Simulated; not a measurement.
# CO on a TiAl(101) slab cut from the P4/mmm phase: a line through a two-coordinate scan

One line of a two-coordinate grid on CO on a TiAl(101) slab cut from the P4/mmm phase (12 atoms of substrate and one adsorbate in a 2 × 1 cell): distance C13-O14 is varied, at height of the CO axis above the plane of Al11 = 2.08 Å.

Method: DFT PBE, scalar-relativistic, plane waves, PAW.

13 further runs of the same task are left out: 2 that didn't finish, 11 set aside as unsound or not needed.

### Step 1. The system as given

It takes space group P1 (No. 1, triclinic). The conventional cell has a = 4.958 Å, b = 5.644 Å, c = 22.687 Å, α = 90.00°, β = 90.00°, γ = 90.00°. Ti (site symmetry 1) has 3 Ti at 2.78 to 2.82 Å and 6 Al at 2.84 to 2.85 Å as nearest neighbours. Al (site symmetry 1) is surrounded by 3 Al at 2.77 to 2.82 Å and 6 Ti at 2.85 to 2.86 Å. Around Ti (site symmetry 1) lie 4 Ti at 2.74 to 2.82 Å and 8 Al at 2.84 to 2.91 Å. Al (site symmetry 1) has 4 Al at 2.77 to 2.87 Å and 8 Ti at 2.80 to 2.86 Å as nearest neighbours. Only part of the 14 independent sites is listed.

Structure file:

```xyz
14
Lattice="5.6442 0.0000 0.0000 0.0000 4.9582 0.0000 0.0000 0.0000 22.6873" Properties=species:S:1:pos:R:3 pbc="T T T"
Ti    0.0000    1.6063    4.0000
Ti    2.8221    1.6063    4.0000
Al    1.4110    4.0854    4.0000
Al    4.2331    4.0854    4.0000
Ti    0.0000    3.1619    6.3057
Ti    2.8221    3.1619    6.3057
Al    1.4110    0.6952    6.2849
Al    4.2331    0.6952    6.2849
Ti    0.0000    4.7578    8.5307
Ti    2.8221    4.7578    8.5307
Al    1.4110    2.2640    8.6873
Al    4.2331    2.2640    8.6873
C    -0.5200    3.0953   10.7673
O     0.5200    3.0953   10.7673
```

This is the geometry of the first run shown, built on a cell relaxed beforehand with the same method.

### Step 2. What is varied

Atoms count from 1 in the order of the input.

CO lies flat over one site of a rigid substrate while its bond length and height are varied.

The axes are (1) distance C13-O14: 8 values from 1.040 to 2.955 Å; (2) height of the CO axis above the plane of Al11: 8 values from 0.80 to 3.60 Å.

Nothing else is relaxed. Points are written as (first, second).

### Step 3. The run at (1.040 Å, 2.08 Å)

A dipole layer in the vacuum cancels the field that periodic copies would set up if the slab's two faces differ.

input.yaml reads:

```yaml
crystal:
  lattice:
    - [5.6441828185, 0.0, 0.0]
    - [0.0, 4.9582470464, 0.0]
    - [0.0, 0.0, 22.6873158495]
  atoms:
    - { symbol: Ti, position: [0.0, 0.3239558521, 0.176309971] }
    - { symbol: Ti, position: [0.5, 0.3239558521, 0.176309971] }
    - { symbol: Al, position: [0.25, 0.8239558521, 0.176309971] }
    - { symbol: Al, position: [0.75, 0.8239558521, 0.176309971] }
    - { symbol: Ti, position: [0.0, 0.6377058009, 0.2779398644] }
    - { symbol: Ti, position: [0.5, 0.6377058009, 0.2779398644] }
    - { symbol: Al, position: [0.25, 0.140217807, 0.2770225359] }
    - { symbol: Al, position: [0.75, 0.140217807, 0.2770225359] }
    - { symbol: Ti, position: [0.0, 0.9595688062, 0.3760110225] }
    - { symbol: Ti, position: [0.5, 0.9595688062, 0.3760110225] }
    - { symbol: Al, position: [0.25, 0.4566105095, 0.3829151014] }
    - { symbol: Al, position: [0.75, 0.4566105095, 0.3829151014] }
    - { symbol: C, position: [-0.0921302546, 0.624263275, 0.4745962864] }
    - { symbol: O, position: [0.0921302546, 0.624263275, 0.4745962864] }
basis:
  ecutwfc: 420
kpoints:
  mp_grid: { grid: [5, 6, 1] }
hamiltonian:
  xc: pbe
scf:
  occupations: { method: gaussian, width: 0.1 }
output:
  forces: true
  eigenvalues: true
  write_density: true
  write_potential: true
  elf: true
  volumetric_format: npy
efield:
  axis: 3
  dipole_correction: true
  ramp_width: 0.04
```

Command:

```console
$ dft run input.yaml --threads 4 --pin off --max-ram 12288MiB --backend cpu --events-out ev --progress --plain --runs-dir out
```

What it wrote:

```text
Warning: RAYON_NUM_THREADS=4 ignored (pool sized by the plan → 4); use --threads N
Engine: dft, aarch64-unknown-linux-gnu
Pseudopotentials: kind: paw
Pseudopotential: Ti, paw, valence charge 12, recommended cutoff 420 eV (normal), Ti.paw
Pseudopotential: Al, paw, valence charge 3, recommended cutoff 420 eV (normal), Al.paw
Pseudopotential: C, paw, valence charge 4, recommended cutoff 420 eV (normal), C.paw
Pseudopotential: O, paw, valence charge 6, recommended cutoff 420 eV (normal), O.paw
Functional definition: PBE
  parameter kappa = 0.804
  parameter beta = 0.06672455060314922
  exchange = pbe_x(kappa = kappa, mu = beta*pi^2/3)
  correlation = pbe_c(beta = beta)
Crystal: 14 atoms, lattice volume = 634.910 Å³
Basis set: ecut = 420 eV, 12453 PW (Γ), exchange–correlation on 80×72×320 points (8 copies of the dense FFT grid, shifted against one another)
Bands: 64, of which v1, the nominal top of the filled ones, is band 50 counted from 1 (49 counted from 0)
Symmetry: 1 space group operations
Space group: P1 (ITA 1), of the structure as read, at distance tolerance 8.6e-5 Å
k-points: 16 of 30 (time reversal used)
Non-local potential: Ti, projectors of the file, l = 0: 3, l = 1: 2, l = 2: 3, l = 3: 1
Non-local potential: Al, projectors of the file, l = 0: 2, l = 1: 2, l = 2: 1
Non-local potential: C, projectors of the file, l = 0: 2, l = 1: 2, l = 2: 1
Non-local potential: O, projectors of the file, l = 0: 2, l = 1: 2, l = 2: 1
PAW form: soft (Blöchl's): semilocal exchange-correlation on the pseudo side does not see the compensation charge
PAW one-centre angular grid: Ti, 590 points (default); XC on 64 Gauss nodes
PAW one-centre angular grid: Al, 110 points (default); XC on 64 Gauss nodes
PAW one-centre angular grid: C, 110 points (default); XC on 64 Gauss nodes
PAW one-centre angular grid: O, 110 points (default); XC on 64 Gauss nodes
Initial density: superposition of atomic densities (neutral atoms: chi_scale 0, normalization atom), corrected by the library's trained network
Initial wavefunctions: pseudopotential atomic-orbital guess
Functional: x = pbe(κ = 0.804, μ = 0.2195149727645171), c = pbe(β = 0.06672455060314922)
SCF iter   1: F=—  HF=-19036.956568 eV  |F-HF|=—  |Δ(HF+E_count)|=         —  Δρ=7.40e-3  dr2=1.19e0  ethr=1.77e-3  p=0.012 e·Å  D=3.38e-3 V/Å  ΔV_dip=-0.08 eV  dr2_dipole=4.66e-3  V_vac-E_F(+/−)=4.28/4.35 eV  ⟨swp⟩=7.3  Hψ=4904  notcnv=0
efield: sawtooth ramp at fractional position 0.8055 (placed from the atoms, in the widest stretch of the axis that holds none; the zero of the levels goes with the place), width 0.0400; the density the first Hamiltonian is built on has a dipole p = 0.012 e·Å; the dipole correction subtracts the counter field D = 3.38e-3 V/Å, which shifts the + side's vacuum level by -0.08 eV against the − side's; the planar-averaged density in the ramp window peaks in size at 1.7e-5 e/Å³
preconditioner: auto → LDOS  [metal: Δε(μ)=0.016 eV  Ē_g=4.511 eV  σ=0.100 eV  W_gap=0.09  n_scr=90 (ndim 8)  ℏωp=10.4 eV  f_vac=0.569  D(μ)=13.42/eV (n_scr^D=86)  β→1.0]
SCF iter   2: F=—  HF=-19036.883345 eV  |F-HF|=—  |Δ(HF+E_count)|=   7.32e-2  Δρ=3.62e-3  dr2=1.64e-1  ethr=1.19e-3  p=0.048 e·Å  D=1.36e-2 V/Å  ΔV_dip=-0.31 eV  dr2_dipole=1.44e-5  V_vac-E_F(+/−)=3.88/4.19 eV  ⟨swp⟩=2.6  Hψ=1444  notcnv=0  defer=73
SCF iter   3: F=—  HF=-19036.880787 eV  |F-HF|=—  |Δ(HF+E_count)|=   2.56e-3  Δρ=1.33e-3  dr2=2.90e-2  ethr=1.64e-4  p=0.051 e·Å  D=1.45e-2 V/Å  ΔV_dip=-0.33 eV  dr2_dipole=6.93e-4  V_vac-E_F(+/−)=3.88/4.21 eV  ⟨swp⟩=2.0  Hψ=1481  notcnv=0  defer=75
SCF iter   4: F=—  HF=-19036.880182 eV  |F-HF|=—  |Δ(HF+E_count)|=   6.05e-4  Δρ=3.30e-4  dr2=1.14e-3  ethr=2.90e-5  p=0.054 e·Å  D=1.53e-2 V/Å  ΔV_dip=-0.35 eV  dr2_dipole=2.50e-5  V_vac-E_F(+/−)=3.85/4.20 eV  ⟨swp⟩=1.9  Hψ=1170  notcnv=0  defer=75
SCF iter   5: F=—  HF=-19036.880427 eV  |F-HF|=—  |Δ(HF+E_count)|=   2.45e-4  Δρ=1.31e-4  dr2=1.12e-4  ethr=1.14e-6  p=0.054 e·Å  D=1.55e-2 V/Å  ΔV_dip=-0.35 eV  dr2_dipole=7.70e-6  V_vac-E_F(+/−)=3.84/4.19 eV  ⟨swp⟩=2.6  Hψ=1386  notcnv=0  defer=75
SCF iter   6: F=—  HF=-19036.880500 eV  |F-HF|=—  |Δ(HF+E_count)|=   7.32e-5  Δρ=5.16e-5  dr2=1.24e-5  ethr=1.12e-7  p=0.054 e·Å  D=1.55e-2 V/Å  ΔV_dip=-0.35 eV  dr2_dipole=1.69e-7  V_vac-E_F(+/−)=3.84/4.19 eV  ⟨swp⟩=2.0  Hψ=1376  notcnv=0  defer=75
SCF iter   7: F=—  HF=-19036.880537 eV  |F-HF|=—  |Δ(HF+E_count)|=   3.69e-5  Δρ=1.97e-5  dr2=1.80e-6  ethr=1.24e-8  p=0.054 e·Å  D=1.55e-2 V/Å  ΔV_dip=-0.35 eV  dr2_dipole=5.37e-8  V_vac-E_F(+/−)=3.84/4.19 eV  ⟨swp⟩=2.0  Hψ=1462  notcnv=0  defer=72
SCF iter   8: F=—  HF=-19036.880540 eV  |F-HF|=—  |Δ(HF+E_count)|=   2.88e-6  Δρ=8.21e-6  dr2=3.75e-7  ethr=1.80e-9  p=0.054 e·Å  D=1.55e-2 V/Å  ΔV_dip=-0.35 eV  dr2_dipole=8.66e-9  V_vac-E_F(+/−)=3.84/4.19 eV  ⟨swp⟩=2.1  Hψ=1457  notcnv=0  defer=72
SCF iter   9: F=-19036.880541 eV  HF=-19036.880541 eV  |F-HF|=1.16e-7  |Δ(HF+E_count)|=   5.58e-7  Δρ=2.66e-6  dr2=4.25e-8  ethr=1.00e-10  p=0.054 e·Å  D=1.55e-2 V/Å  ΔV_dip=-0.35 eV  dr2_dipole=8.65e-10  V_vac-E_F(+/−)=3.84/4.19 eV  ⟨swp⟩=24.5  Hψ=8513  notcnv=0
SCF 1 converged in 9 iterations: F = -19036.880541 eV  dr2 = 4.25e-8
WARN: The output density's exchange-correlation potential varies sharply where the density is thin. Do not read a vacuum level from v_tot or v_xc, or from such a field of the output density. On a cell that repeats whose density bears no net charge and no dipole along the vacuum's axis use v_es (v_loc + v_h of the components); under efield.dipole_correction with no amplitude use v_es + v_field, which holds any external_charges[].barrier, or the levels of the report's work_function block, which leave it out; under a non-zero efield.amplitude the vacuum is tilted and has no level; on a cell that repeats and bears such a dipole with no correction it is tilted too, and efield.dipole_correction with no amplitude gives each side of its ramp a level where efield: is served; in a cell that repeats whose density bears a net charge (total_charge, or a fill off its count) it is curved and has none; of a slab under crystal.periodic whose density bears no net charge use v_es, which has a level on each side, short of where the two are joined; of another it falls or rises all the way out and has none; of a slab beside external_charges read slab_vacuum_level instead, which it has where they leave it neutral. The grid or the basis barely resolves most such structure, and the values can differ between equally converged runs; as a rule a tighter scf.convergence.dr2_threshold does not remove it. Where the density itself ripples (under the LDA too) a higher basis.ecutwfc lessens it. The files hold the spikes' plane waves up to the density's cutoff. Files: v_tot_of_output_density and the like, and their columns of v_z.tsv (output.write_potential); v_xc_of_output_density and the like, and their columns of v_comp_z.tsv (output.write_potential_components). Measured: with its Gaussian average of σ = 0.25 Å subtracted twice, the exchange-correlation potential is over 0.1 eV at 127 of the grid points where the equally averaged density (valence and model cores) is under 1e-3 e/Å³, and 0.349 eV at the most among them, at an averaged density of 9.7e-4 e/Å³. The input density's (outcome.potential() and, of a run that writes arrays, v_tot and v_xc) is over 0.1 eV, so measured, at 330 points of its own thin density, 0.349 eV at the most. See output.write_potential in the manual, Limitations
SCF converged after 9 iterations
Free energy (F): -19036.880541 eV
Harris-Foulkes:  -19036.880541 eV  (|F-HF|=1.16e-7)
Internal energy: -19036.804219 eV  (E = F + TS)
E sigma→0 (E₀):  -19036.842380 eV
Entropy (-TS):   -0.076322 eV (-5.452 meV/atom)
Fermi energy:    0.999655 eV
Dipole field:    D = 0.015534 V/Å  (p = 0.054504 e·Å, saw-weighted, corrected)
Work function:   Φ+ = 3.8410 eV   Φ− = 4.1934 eV
Levels:          The Fermi level and band energies are counted from a zero that moves with the ramp; work functions are not
--- Per-component energies (eV) ---
  E_band       = -1996.754569
  E_kinetic    = 2031.188131
  E_local      = -60260.145145  (includes V_loc(G=0)·N_el)
  E_nonlocal   = 199.141702
  E_hartree    = 29088.626354
  E_xc         = -937.809815
  E_vxc        = -1048.892820  (∫ρ·V_xc dr)
  E_paw        = -9352.280277  (= ΣΔE_a)
  E_vpaw       = -1096.305884  (= ΣTr[D̂ρ^β])
  E_aug_tail   = 0.003313  (compensation charges beyond the density's cutoff)
  E_efield     = 0.000423  (sawtooth field / dipole correction)
  E_vefield    = 1.007211  (∫n·V_field dr)
  E_ewald      = 20194.471094
  E_smearing   = -0.076322  (= −TS)
  E_closure    = -0.000000  (closes the sum)
  Σ components = -19036.880541   (vs F -19036.880541, Δ=0.00e0)
--- Forces (eV/Å), atoms counted from 1 ---
  atom   1  Ti     0.00517481     0.00766574     0.22892302
  atom   2  Ti    -0.00757087    -0.05418194     0.22445232
  atom   3  Al    -0.01250448     0.00387261    -0.27659431
  atom   4  Al     0.00606460     0.00922417    -0.28470935
  atom   5  Ti     0.02194195    -0.20755839     0.25932602
  atom   6  Ti    -0.01040784    -0.06740100     0.00389865
  atom   7  Al     0.01354471     0.03015594    -0.02885917
  atom   8  Al    -0.01970354     0.03141237    -0.03506112
  atom   9  Ti    -0.02215532     0.25192896    -0.30873447
  atom  10  Ti     0.07714228     0.39581984    -0.04468331
  atom  11  Al     0.50583982    -0.64224081    -0.88176100
  atom  12  Al    -0.43391229    -0.45855803    -0.39076150
  atom  13  C    -19.00197561     0.17221775     0.21021470
  atom  14  O     18.87856735     0.52761157     1.32429988
  max |Σ_I F_I| component: 4.96e-5 eV/Å
--- Band table (eV; the first three rows and the last of 16) ---
  k-point 0: bands = ["-55.8772", "-55.8209", "-55.7889", "-55.7178", "-55.4922", "-55.4327", "-32.3241", "-32.2710", "-32.2595", "-32.2165", "-32.1797", "-32.1628", "-32.1254", "-32.1063", "-32.0663", "-32.0098", "-31.9271", "-31.9004", "-31.8371", "-31.7597", "-31.6627", "-31.6470", "-31.5982", "-31.4639", "-26.2182", "-9.9228", "-8.9247", "-8.3889", "-7.3898", "-6.0181", "-5.0423", "-3.8826", "-3.2529", "-2.9424", "-2.3059", "-1.6414", "-1.2985", "-1.1824", "-1.1563", "-1.1143", "-0.7763", "-0.6388", "-0.5885", "-0.4790", "-0.0621", "0.2276", "0.3508", "0.4883", "0.6517", "0.8239", "1.0236", "1.1305", "1.5749", "1.8869", "2.0221", "2.2349", "2.2670", "2.5320", "2.5791", "2.7371", "2.8681", "2.9454", "2.9709", "3.0858"]
  k-point 1: bands = ["-55.8772", "-55.8209", "-55.7889", "-55.7178", "-55.4922", "-55.4327", "-32.3244", "-32.2712", "-32.2596", "-32.2164", "-32.1799", "-32.1635", "-32.1253", "-32.1066", "-32.0667", "-32.0100", "-31.9271", "-31.9003", "-31.8369", "-31.7597", "-31.6627", "-31.6470", "-31.5982", "-31.4640", "-26.2181", "-9.9210", "-8.9109", "-8.4021", "-7.2355", "-5.9204", "-5.0191", "-3.8768", "-3.3119", "-2.7753", "-2.3452", "-2.2394", "-1.5589", "-1.4660", "-1.4150", "-0.9727", "-0.6291", "-0.4849", "-0.3060", "-0.2323", "0.2271", "0.2404", "0.2917", "0.5669", "0.6241", "0.7713", "0.9356", "1.2166", "1.6032", "1.7826", "1.9128", "2.0739", "2.2067", "2.4627", "2.5250", "2.7089", "2.8267", "2.8590", "3.0059", "3.0938"]
  k-point 2: bands = ["-55.8771", "-55.8209", "-55.7889", "-55.7178", "-55.4922", "-55.4327", "-32.3248", "-32.2714", "-32.2598", "-32.2161", "-32.1802", "-32.1648", "-32.1250", "-32.1072", "-32.0674", "-32.0104", "-31.9271", "-31.9000", "-31.8365", "-31.7597", "-31.6627", "-31.6469", "-31.5981", "-31.4640", "-26.2178", "-9.9174", "-8.8847", "-8.4281", "-6.8102", "-5.7486", "-5.0511", "-3.9550", "-3.4207", "-2.9563", "-2.3935", "-2.3250", "-2.0502", "-1.8380", "-1.2928", "-0.9511", "-0.5553", "-0.5417", "-0.3211", "0.1825", "0.3086", "0.4198", "0.5613", "0.6648", "0.6980", "0.7716", "1.0073", "1.3652", "1.4831", "1.5581", "1.7485", "1.8244", "2.0002", "2.1208", "2.2257", "2.4327", "2.6561", "2.8148", "2.8370", "2.9307"]
  k-point 15: bands = ["-55.8578", "-55.8404", "-55.7767", "-55.7302", "-55.4743", "-55.4508", "-32.3058", "-32.2892", "-32.2511", "-32.1877", "-32.1443", "-32.1267", "-32.0614", "-32.0494", "-32.0278", "-31.9744", "-31.9203", "-31.8852", "-31.8521", "-31.8202", "-31.7698", "-31.6319", "-31.6268", "-31.6134", "-26.2180", "-9.9406", "-8.8771", "-8.3985", "-6.5262", "-5.7038", "-5.4393", "-4.7444", "-4.1094", "-3.4043", "-2.7391", "-1.6503", "-1.1795", "-1.0077", "-0.7686", "-0.3684", "-0.2811", "-0.1906", "0.0086", "0.0727", "0.4209", "0.4824", "0.5809", "0.7869", "0.8801", "1.0373", "1.1483", "1.2193", "1.3942", "1.5972", "1.7355", "1.8252", "2.0344", "2.1211", "2.3498", "2.5083", "2.5932", "2.6545", "2.7278", "2.8543"]
```

It took 26 s on 4 threads of Arm Neoverse V1, shared host; peak memory 1.5 GiB.

Read from this run: work function 3.84 eV (top face), 4.19 eV (bottom face); dipole along +c 0.055 e·Å per cell.

Density in a lattice plane of the grid's cell (edges 5.64 and 22.69 Å, at 0.624 of the third edge), which holds Ti and C and O.

Values in e/Å³, 12 rows by 6 columns:
```
0.00 0.00 0.00 0.00 0.00 0.00
0.00 0.00 0.00 0.00 0.00 0.00
0.00 0.00 0.00 0.00 0.00 0.00
0.00 0.00 0.00 0.00 0.00 0.00
0.00 0.00 0.00 0.00 0.00 0.00
1.24 0.96 0.02 0.00 0.05 0.75
0.14 0.17 0.15 0.11 0.14 0.22
0.20 0.19 0.19 0.21 0.19 0.19
3.07 0.25 0.25 2.95 0.25 0.25
0.18 0.23 0.23 0.18 0.23 0.23
0.01 0.01 0.01 0.01 0.01 0.01
0.00 0.00 0.00 0.00 0.00 0.00
```
Columns run along the first of these edges and rows up along the second, over one cell in 6 and 12 even steps from the bottom left corner. Atoms in the plane (fractional): Ti at (0.00, 0.28), Ti at (0.50, 0.28), C at (0.91, 0.47), O at (0.09, 0.47).

ELF in the same plane.

Ten even steps from '0' (0.00) to '9' (0.94):
```
000000
000000
000000
000000
000000
000000
000000
000000
000036
791089
780129
367666
677577
611611
611611
577577
488488
155255
000000
000000
```
Columns run along the first of these edges and rows up along the second, over one cell in 6 and 20 even steps from the bottom left corner. Atoms in the plane (fractional): Ti at (0.00, 0.28), Ti at (0.50, 0.28), C at (0.91, 0.47), O at (0.09, 0.47).

Both are smooth fields of the valence electrons: close to the nuclei they are not physical.

Outside the cores ELF peaks at 0.98 beside C, off the lines to its neighbours, 0.9 Å from C; 0.92 beside Al, off the lines to its neighbours, 1.2 Å from Al; 0.91 beside O, off the lines to its neighbours, 0.7 Å from O.

### Step 4. The run at (1.140 Å, 2.08 Å)

Edit input.yaml of step 3 so:

```diff
@@ -18,4 +18,4 @@
     - { symbol: Al, position: [0.75, 0.4566105095, 0.3829151014] }
-    - { symbol: C, position: [-0.0921302546, 0.624263275, 0.4745962864] }
-    - { symbol: O, position: [0.0921302546, 0.624263275, 0.4745962864] }
+    - { symbol: C, position: [-0.1009889329, 0.624263275, 0.4745962864] }
+    - { symbol: O, position: [0.1009889329, 0.624263275, 0.4745962864] }
 basis:
@@ -31,6 +31,2 @@
   eigenvalues: true
-  write_density: true
-  write_potential: true
-  elf: true
-  volumetric_format: npy
 efield:
```

Command:

```console
$ dft run input.yaml --threads 4 --pin off --max-ram 12288MiB --backend cpu --events-out ev --progress --plain --runs-dir out
```

What it wrote (excerpt; [...] marks lines left out):

```text
Warning: RAYON_NUM_THREADS=4 ignored (pool sized by the plan → 4); use --threads N
[...]
[... 6 set-up lines as earlier in the session ...]
[...]
Crystal: 14 atoms, lattice volume = 634.910 Å³
Basis set: ecut = 420 eV, 12453 PW (Γ), exchange–correlation on 80×72×320 points (8 copies of the dense FFT grid, shifted against one another)
Bands: 64, of which v1, the nominal top of the filled ones, is band 50 counted from 1 (49 counted from 0)
[... 2 set-up lines as earlier in the session ...]
[...]
SCF converged after 9 iterations
Free energy (F): -19037.947589 eV
[...]
E sigma→0 (E₀):  -19037.908909 eV
Entropy (-TS):   -0.077361 eV (-5.526 meV/atom)
Fermi energy:    0.820858 eV
Dipole field:    D = -0.006537 V/Å  (p = -0.022938 e·Å, saw-weighted, corrected)
Work function:   Φ+ = 4.3409 eV   Φ− = 4.1926 eV
Levels:          The Fermi level and band energies are counted from a zero that moves with the ramp; work functions are not
[...]
--- Forces (eV/Å), atoms counted from 1 ---
  atom   1  Ti     0.00267675     0.00795288     0.23157346
  atom   2  Ti    -0.00590183    -0.05653959     0.20902926
  atom   3  Al    -0.01061408     0.00906455    -0.27084248
  atom   4  Al     0.00133191     0.01119601    -0.28404526
  atom   5  Ti     0.03406192    -0.20820863     0.25972150
  atom   6  Ti    -0.02166733    -0.07581965     0.03129954
  atom   7  Al     0.01283459     0.03109608    -0.03510140
  atom   8  Al    -0.02298544     0.03463920    -0.03282014
[...]
--- Band table (eV; the first three rows and the last of 16) ---
[...]
```

It took 17 s on 4 threads of Arm Neoverse V1, shared host; peak memory 1.4 GiB.

Read from this run: work function 4.34 eV (top face), 4.19 eV (bottom face); dipole along +c -0.023 e·Å per cell.

(Continued in part 2 of 2.)
